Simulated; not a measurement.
# AlOs: biaxial against axial strain, part 2 of 2

Aim: for AlOs, map the energy over biaxial and axial strain.

DFT PBEsol, scalar-relativistic, plane waves, PAW.

### Step 17. Point p = -0.040, q = 0.080

Contents of input.yaml:

```yaml
crystal:
  lattice:
    - [2.8779955008, 0.0, 0.0]
    - [0.0, 2.8779955008, 0.0]
    - [0.0, 0.0, 3.2377449384]
  atoms:
    - { symbol: Al, position: [0.0, 0.0, 0.0] }
    - { symbol: Os, position: [0.5, 0.5, 0.5] }
basis:
  ecutwfc: 420
kpoints:
  mp_grid: { grid: [16, 16, 16] }
hamiltonian:
  xc: pbesol
scf:
  occupations: { method: gaussian, width: 0.15 }
output:
  forces: true
  stress: true
  eigenvalues: true
```

The program printed, shortened:

```text
[...]
SCF converged after 6 iterations
Free energy (F): -11776.190242 eV
[...]
E sigma→0 (E₀):  -11776.182828 eV
Entropy (-TS):   -0.014828 eV (-7.414 meV/atom)
Fermi energy:    17.683536 eV
[...]
--- Forces (eV/Å), atoms counted from 1 ---
  atom   1  Al    -0.00000000    -0.00000000     0.00000000
  atom   2  Os     0.00000000    -0.00000000     0.00000000
[...]
--- Stress (GPa, compression-positive) ---
        8.030052       0.000000       0.000000
        0.000000       8.030052       0.000000
        0.000000       0.000000     -10.885863
  P = ⅓ Tr σ = 1.7247 GPa (17.247 kbar)
--- Band table (eV; the first three rows and the last of 405) ---
  k-point 0: bands = ["-67.6094", "-27.0897", "-26.9194", "-26.9194", "6.6002", "13.2300", "13.3465", "17.8074", "17.8074", "18.6844", "20.9188", "24.3777", "24.3777", "28.5256"]
[...]
```

It took 5.4 s on 1 thread of an Arm CPU, shared host; peak memory 0.4 GiB.

### Step 18. At p = 0.000, q = -0.040

Edit input.yaml of step 17 so:

```diff
@@ -2,5 +2,5 @@
   lattice:
-    - [2.8779955008, 0.0, 0.0]
-    - [0.0, 2.8779955008, 0.0]
-    - [0.0, 0.0, 3.2377449384]
+    - [2.99791198, 0.0, 0.0]
+    - [0.0, 2.99791198, 0.0]
+    - [0.0, 0.0, 2.8779955008]
   atoms:
```

The program printed, shortened:

```text
[...]
SCF converged after 6 iterations
Free energy (F): -11776.271878 eV
[...]
E sigma→0 (E₀):  -11776.264558 eV
Entropy (-TS):   -0.014640 eV (-7.320 meV/atom)
Fermi energy:    18.360017 eV
[...]
--- Forces (eV/Å), atoms counted from 1 ---
  atom   1  Al    -0.00000000     0.00000000     0.00000000
  atom   2  Os     0.00000000     0.00000000     0.00000000
[...]
--- Stress (GPa, compression-positive) ---
        7.209668       0.000000       0.000000
        0.000000       7.209668       0.000000
        0.000000       0.000000      15.706630
  P = ⅓ Tr σ = 10.0420 GPa (100.420 kbar)
--- Band table (eV; the first three rows and the last of 405) ---
  k-point 0: bands = ["-66.8596", "-26.2646", "-26.2646", "-26.1962", "7.1119", "13.8752", "13.8800", "18.5531", "18.9270", "18.9270", "23.6459", "23.6459", "24.9524", "29.7429"]
[...]
```

Wall time 5.5 s (1 thread of an Arm CPU, shared host); peak memory 0.4 GiB.

### Step 19. At p = 0.000, q = 0.040

Edit input.yaml of step 18 so:

```diff
@@ -4,3 +4,3 @@
     - [0.0, 2.99791198, 0.0]
-    - [0.0, 0.0, 2.8779955008]
+    - [0.0, 0.0, 3.1178284592]
   atoms:
```

The program printed, shortened:

```text
Warning: RAYON_NUM_THREADS=1 ignored (pool sized by the plan → 1); use --threads N
[...]
[... 4 set-up lines as earlier in the session ...]
[...]
Crystal: 2 atoms, lattice volume = 28.021 Å³
Basis set: ecut = 420 eV, 539 PW (Γ), exchange–correlation on 48×48×48 points (8 copies of the dense FFT grid, shifted against one another)
Bands: 14, of which v1, the nominal top of the filled ones, is band 10 counted from 1 (9 counted from 0)
[... 1 set-up line as earlier in the session ...]
Space group: P4/mmm (ITA 123), of the structure as read, at distance tolerance 3.0e-5 Å
k-points: 405 of 4096
[...]
SCF iter   1: F=—  HF=-11776.266574 eV  |F-HF|=—  |Δ(HF+E_count)|=         —  Δρ=5.61e-3  dr2=5.76e-3  ethr=1.77e-3  ⟨swp⟩=4.2  Hψ=26230  notcnv=0
[...]
SCF iter   6: F=-11776.265531 eV  HF=-11776.265531 eV  |F-HF|=0.00e0  |Δ(HF+E_count)|=   1.38e-8  Δρ=9.70e-7  dr2=7.68e-11  ethr=1.89e-10  ⟨swp⟩=2.4  Hψ=20047  notcnv=0
[...]
SCF converged after 6 iterations
Free energy (F): -11776.265531 eV
[...]
E sigma→0 (E₀):  -11776.257287 eV
Entropy (-TS):   -0.016488 eV (-8.244 meV/atom)
Fermi energy:    16.676133 eV
[...]
--- Forces (eV/Å), atoms counted from 1 ---
  atom   1  Al    -0.00000000     0.00000000     0.00000000
  atom   2  Os     0.00000000    -0.00000000     0.00000000
[...]
--- Stress (GPa, compression-positive) ---
       -7.941892       0.000000       0.000000
        0.000000      -7.941892       0.000000
        0.000000       0.000000     -13.679084
  P = ⅓ Tr σ = -9.8543 GPa (-98.543 kbar)
--- Band table (eV; the first three rows and the last of 405) ---
  k-point 0: bands = ["-68.5466", "-27.9503", "-27.9010", "-27.9010", "6.0158", "12.6871", "12.7016", "16.9626", "16.9626", "17.2566", "21.2873", "22.4417", "22.4417", "27.7458"]
[...]
```

It took 6.1 s on 1 thread of an Arm CPU, shared host; peak memory 0.41 GiB.

### Step 20. At p = 0.040, q = -0.080

Edit input.yaml of step 19 so:

```diff
@@ -2,5 +2,5 @@
   lattice:
-    - [2.99791198, 0.0, 0.0]
-    - [0.0, 2.99791198, 0.0]
-    - [0.0, 0.0, 3.1178284592]
+    - [3.1178284592, 0.0, 0.0]
+    - [0.0, 3.1178284592, 0.0]
+    - [0.0, 0.0, 2.7580790216]
   atoms:
```

The program printed, shortened:

```text
Warning: RAYON_NUM_THREADS=1 ignored (pool sized by the plan → 1); use --threads N
[...]
[... 4 set-up lines as earlier in the session ...]
[...]
Crystal: 2 atoms, lattice volume = 26.811 Å³
Basis set: ecut = 420 eV, 521 PW (Γ), exchange–correlation on 48×48×40 points (8 copies of the dense FFT grid, shifted against one another)
Bands: 14, of which v1, the nominal top of the filled ones, is band 10 counted from 1 (9 counted from 0)
[... 2 set-up lines as earlier in the session ...]
k-points: 405 of 4096
[...]
SCF iter   1: F=—  HF=-11776.156823 eV  |F-HF|=—  |Δ(HF+E_count)|=         —  Δρ=6.07e-3  dr2=8.18e-3  ethr=1.77e-3  ⟨swp⟩=4.4  Hψ=26569  notcnv=0
[...]
SCF iter   6: F=-11776.155062 eV  HF=-11776.155062 eV  |F-HF|=5.46e-12  |Δ(HF+E_count)|=   6.38e-9  Δρ=9.75e-7  dr2=9.44e-11  ethr=8.31e-11  ⟨swp⟩=2.3  Hψ=19485  notcnv=0
[...]
SCF converged after 6 iterations
Free energy (F): -11776.155062 eV
[...]
E sigma→0 (E₀):  -11776.147962 eV
Entropy (-TS):   -0.014200 eV (-7.100 meV/atom)
Fermi energy:    17.718777 eV
[...]
--- Forces (eV/Å), atoms counted from 1 ---
  atom   1  Al     0.00000000     0.00000000     0.00000000
  atom   2  Os     0.00000000     0.00000000     0.00000000
[...]
--- Stress (GPa, compression-positive) ---
       -6.054773       0.000000       0.000000
        0.000000      -6.054773       0.000000
        0.000000       0.000000      19.579851
  P = ⅓ Tr σ = 2.4901 GPa (24.901 kbar)
--- Band table (eV; the first three rows and the last of 405) ---
  k-point 0: bands = ["-67.6219", "-27.0515", "-27.0515", "-26.8468", "6.6048", "13.2125", "13.3241", "17.3352", "18.4879", "18.4879", "21.9199", "21.9199", "25.8934", "27.7116"]
[...]
```

Run time: 5.7 s. Hardware: 1 thread of an Arm CPU, shared host; peak memory 0.4 GiB.

### Step 21. The scan collected

Energy above the undisturbed cell in meV/atom; points alike by symmetry are filled in, and a dash was not computed:

| p \ q | -0.080 | -0.040 | 0.000 | 0.040 | 0.080 |
| --- | --- | --- | --- | --- | --- |
| -0.080 | 767.2 | 520.5 | 359.8 | 265.2 | 220.6 |
| -0.040 | 319.1 | – | 75.1 | – | 63.8 |
| 0.000 | 112.6 | 22.9 | 0.0 | 26.1 | 88.5 |
| 0.040 | 81.4 | – | – | – | – |
| 0.080 | 176.1 | – | 253.0 | – | 482.3 |

Pressure in GPa:

```csv
p \ q,-0.080,-0.040,0.000,0.040,0.080
-0.080,104.8,79.5,59.3,42.9,29.7
-0.040,57.4,–,23.1,–,1.7
0.000,24.8,10.0,-1.2,-9.9,-16.5
0.040,2.5,–,–,–,–
0.080,-12.4,–,-27.4,–,-34.9
```

### Step 22. What came out

The summary covers parts 1 to 2.

| quantity | value |
| --- | --- |
| highest point | 767.2 meV/atom at (p, q) = (-0.080, -0.080) |
| lowest point away from the origin | 22.9 meV/atom at (0.000, -0.040) |

In words: No computed point lies below the origin. At |p| = |q| = 0.080, points where p and q have the same sign cost 624.7 meV/atom on average, those of opposite sign 198.3: stretching in the plane is cheaper with a contraction along z. The runs treat Os without spin-orbit coupling.
